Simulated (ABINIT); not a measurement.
# InSb3 (Fm-3m) in ABINIT: settings compared, part 2 of 2

ABINIT 10.8.3 (patched build). Earlier steps stand in the parts before.

## 5. Equation of state, LDA

File run.abi:

```
# Datasets: one volume each
ndtset 7
scalecart1 3*0.9795861087
scalecart2 3*0.9864848297
scalecart3 3*0.9932883884
scalecart4 3*1.0000000000
scalecart5 3*1.0066227096
scalecart6 3*1.0131594038
scalecart7 3*1.0196128224

# Pseudopotentials
pp_dirpath "./"
pseudos "Sb.LDA_PW-JTH.xml, In.LDA_PW-JTH.xml"

# Structure
acell 10.140858362 10.140858362 10.140858362
rprim
     0.0000000000     0.7071067812     0.7071067812
     0.7071067812     0.0000000000     0.7071067812
     0.7071067812     0.7071067812     0.0000000000
ntypat 2
znucl 51 49
natom 4
typat 1 1 1 2
xred
     0.5000000000     0.5000000000     0.5000000000
     0.7500000000     0.7500000000     0.7500000000
     0.2500000000     0.2500000000     0.2500000000
     0.0000000000     0.0000000000     0.0000000000

# Plane-wave basis
ecut 22.0
pawecutdg 44.0

# k points
kptopt 1
ngkpt 6 6 6
nshiftk 1
shiftk 0.0 0.0 0.0

# Exchange and correlation
ixc 7

# Bands and occupations
nband 35
occopt 3
tsmear 0.05 eV

# SCF cycle
nstep 100
tolvrs 1.0e-9

# Output
iomode 3
prtwf 0
prtden 0
prteig 0
prtebands 0
enunit 1
```

Potentials or basis: JTH PAW LDA v2.0.

Launch:

```console
> mpirun --bind-to none -np 4 abinit run.abi > log 2>&1
```

run.abo:

```text
.Version 10.8.3 of ABINIT
 DATASET    1 : space group Fm -3 m (#225); Bravais cF (face-center cubic)
================================================================================
 Values of the parameters that define the memory need for DATASET  1.
     intxc =       0    ionmov =       0      iscf =      17    lmnmax =      18
     lnmax =       6     mgfft =      45  mpssoang =       3    mqgrid =    3001
     natom =       4  nloc_mem =       2    nspden =       1   nspinor =       1
    nsppol =       1      nsym =      48    n1xccc =       1    ntypat =       2
    occopt =       3   xclevel =       1
       mpw =        3444          nfft =       91125          nkpt =          16
Pmy_natom=         1
 PAW method is used; the additional fine FFT grid is defined by:
   mgfftf=        60    nfftf =    216000
================================================================================
================================================================================
[... 77 lines left out ...]
================================================================================
 Values of the parameters that define the memory need for DATASET  7.
     intxc =       0    ionmov =       0      iscf =      17    lmnmax =      18
     lnmax =       6     mgfft =      45  mpssoang =       3    mqgrid =    3001
     natom =       4  nloc_mem =       2    nspden =       1   nspinor =       1
    nsppol =       1      nsym =      48    n1xccc =       1    ntypat =       2
    occopt =       3   xclevel =       1
       mpw =        3874          nfft =       91125          nkpt =          16
Pmy_natom=         1
 PAW method is used; the additional fine FFT grid is defined by:
   mgfftf=        64    nfftf =    262144
================================================================================
================================================================================

--------------------------------------------------------------------------------
------------- Echo of variables that govern the present computation ------------
--------------------------------------------------------------------------------
 -outvars: echo values of preprocessed input variables --------
            acell      1.0140858362E+01  1.0140858362E+01  1.0140858362E+01 Bohr
              amu      1.21753000E+02  1.14820000E+02
             ecut      2.20000000E+01 Hartree
           enunit           1
              ixc           7
           jdtset        1    2    3    4    5    6    7
         kptrlatt        6    0    0      0    6    0      0    0    6
          kptrlen1     5.96030639E+01
[... 184 lines left out ...]

--- !BeginCycle
iteration_state: {dtset: 1, }
solver: {iscf: 17, nstep: 100, nline: 4, wfoptalg: 10, }
tolerances: {tolvrs: 1.00E-09, }
...
[... 1348 lines left out ...]
-Cartesian components of stress tensor (GPa)         [Pressure= -6.3379E+00 GPa]
- sigma(1 1)=  6.33791160E+00  sigma(3 2)=  0.00000000E+00
- sigma(2 2)=  6.33791160E+00  sigma(3 1)=  0.00000000E+00
- sigma(3 3)=  6.33791160E+00  sigma(2 1)=  0.00000000E+00

== END DATASET(S) ==============================================================
================================================================================

 -outvars: echo values of variables after computation  --------
            acell      1.0140858362E+01  1.0140858362E+01  1.0140858362E+01 Bohr
           etotal1    -3.0652267517E+02
           etotal2    -3.0652180514E+02
           etotal3    -3.0652037682E+02
           etotal4    -3.0651848008E+02
           etotal5    -3.0651616516E+02
           etotal6    -3.0651347999E+02
           etotal7    -3.0651046508E+02
            fcart1    -0.0000000000E+00 -0.0000000000E+00 -0.0000000000E+00
                      -0.0000000000E+00 -0.0000000000E+00 -0.0000000000E+00
                      -0.0000000000E+00 -0.0000000000E+00 -0.0000000000E+00
                      -0.0000000000E+00 -0.0000000000E+00 -0.0000000000E+00
            fcart2    -3.0149379916E-47 -1.0408474441E-30  2.2303873803E-30
                      -1.5074689958E-46  1.4869249202E-31 -1.3382324282E-30
                       2.1104565942E-46  1.9330023962E-30 -3.1225423324E-30
                      -3.0149379916E-47 -1.0408474441E-30  2.2303873803E-30
            fcart3     1.8459252290E-32 -5.5377756870E-32  1.8459252290E-32
                       2.3997027977E-31 -7.1991083932E-31  2.3997027977E-31
[... 66 lines left out ...]
                       5.6918324962E+00  5.6918324962E+00  5.6918324962E+00
                       1.8972774987E+00  1.8972774987E+00  1.8972774987E+00
                       0.0000000000E+00  0.0000000000E+00  0.0000000000E+00
           xangst5     3.8196852333E+00  3.8196852333E+00  3.8196852333E+00
                       5.7295278500E+00  5.7295278500E+00  5.7295278500E+00
                       1.9098426167E+00  1.9098426167E+00  1.9098426167E+00
                       0.0000000000E+00  0.0000000000E+00  0.0000000000E+00
           xangst6     3.8444890789E+00  3.8444890789E+00  3.8444890789E+00
                       5.7667336184E+00  5.7667336184E+00  5.7667336184E+00
                       1.9222445395E+00  1.9222445395E+00  1.9222445395E+00
                       0.0000000000E+00  0.0000000000E+00  0.0000000000E+00
           xangst7     3.8689769307E+00  3.8689769307E+00  3.8689769307E+00
                       5.8034653961E+00  5.8034653961E+00  5.8034653961E+00
                       1.9344884654E+00  1.9344884654E+00  1.9344884654E+00
                       0.0000000000E+00  0.0000000000E+00  0.0000000000E+00
             xred      5.0000000000E-01  5.0000000000E-01  5.0000000000E-01
                       7.5000000000E-01  7.5000000000E-01  7.5000000000E-01
                       2.5000000000E-01  2.5000000000E-01  2.5000000000E-01
                       0.0000000000E+00  0.0000000000E+00  0.0000000000E+00
 Calculation completed.
```

What came out:

| Item | Value |
| --- | --- |
| Equilibrium volume | 25.19 Å³/atom (rough: see the caveat) |
| Bulk modulus | 64 GPa (rough) |

Energy against volume, from the lowest point:
| volume (Å³/atom) | energy (meV/atom) |
| --- | --- |
| 25.679 | 0.00 |
| 26.226 | 5.92 |
| 26.772 | 15.64 |
| 27.318 | 28.54 |
| 27.865 | 44.29 |
| 28.411 | 62.55 |
| 28.957 | 83.06 |

Caveat: pressures at fixed basis lie under the slope of the energies; the minimum lies near or beyond the end of the volumes run. The run has no spin-orbit coupling, so splittings on Sb are missing.

## 6. Equation of state, r2SCAN

run.abi, as its differences from that of step 5:

```diff
@@ -12,3 +12,3 @@
 pp_dirpath "./"
-pseudos "Sb.LDA_PW-JTH.xml, In.LDA_PW-JTH.xml"
+pseudos "Sb.GGA_PBE-JTH.xml, In.GGA_PBE-JTH.xml"
 
@@ -31,4 +31,4 @@
 # Plane-wave basis
-ecut 22.0
-pawecutdg 44.0
+ecut 26.0
+pawecutdg 48.0
 
@@ -36,3 +36,3 @@
 kptopt 1
-ngkpt 6 6 6
+ngkpt 3 3 3
 nshiftk 1
@@ -41,3 +41,5 @@
 # Exchange and correlation
-ixc 7
+ixc -497498
+usekden 1
+pawxcdev 0
 
@@ -50,3 +52,3 @@
 nstep 100
-tolvrs 1.0e-9
+tolvrs 1.0e-7
```

Potentials or basis: JTH PAW PBE v2.0.

Launch:

```console
> mpirun --bind-to none -np 4 abinit run.abi > log 2>&1
```

It converged, with:

* Equilibrium volume: 27.98 Å³/atom
* Bulk modulus: 56 GPa
* Pressure derivative of the bulk modulus: 4.6

Energy against volume, from the lowest point:
```
volume (Å³/atom)  energy (meV/atom)
          25.679              38.92
          26.226              21.71
          26.772               9.90
          27.318               2.73
          27.865               0.00
          28.411               0.96
          28.957               5.44
```

Caveat: the k mesh is coarse (spacing up to 0.48 Å⁻¹), so the values aren't converged; pressures at fixed basis lie under the slope of the energies; the PAW data sets were made with another functional, which shifts forces and pressure a little. The run has no spin-orbit coupling, so splittings on Sb are missing.

## 7. The runs side by side

| task | level | potentials or basis | k mesh | cutoff (eV) | fine-grid cutoff | mesh quality | gap on the mesh (eV) | pressure (GPa) |
| --- | --- | --- | --- | --- | --- | --- | --- | --- |
| band structure | r2SCAN | JTH PAW PBE v2.0 | 6 × 6 × 6 | 707 | 1306.15 eV | not flagged | none | -1.2 |
| band structure | PBE | JTH PAW PBE v2.0 | 6 × 6 × 6 | 599 | 1197.3 eV | not flagged | none | -0.2 |
| band structure | TB-mBJ | JTH PAW LDA v2.0 | 5 × 5 × 5 | 707 | 1306.15 eV | not flagged | none | - |
| equation of state | LDA | JTH PAW LDA v2.0 | 6 × 6 × 6 | 599 | 1197.3 eV | not flagged | - | - |
| equation of state | r2SCAN | JTH PAW PBE v2.0 | 3 × 3 × 3 | 707 | 1306.15 eV | coarse | - | - |

Alike in all rows: no spin polarisation; cell as given; smearing fermi-dirac 0.05 eV.

Caveats: some runs use coarse meshes; the PAW data sets were made with another functional, which shifts forces and pressure a little (some runs); spin-orbit coupling is left out, which moves the levels of the heavy elements (some runs); pressures at fixed basis lie under the slope of the energies (some runs); the constant c of TB-mBJ comes from the pseudo density here, which moves gaps by up to 0.3 eV between sets of potentials (some runs); the minimum lies near or beyond the end of the volumes run (some runs).

Absolute energies hang on the potentials; compare differences alone.
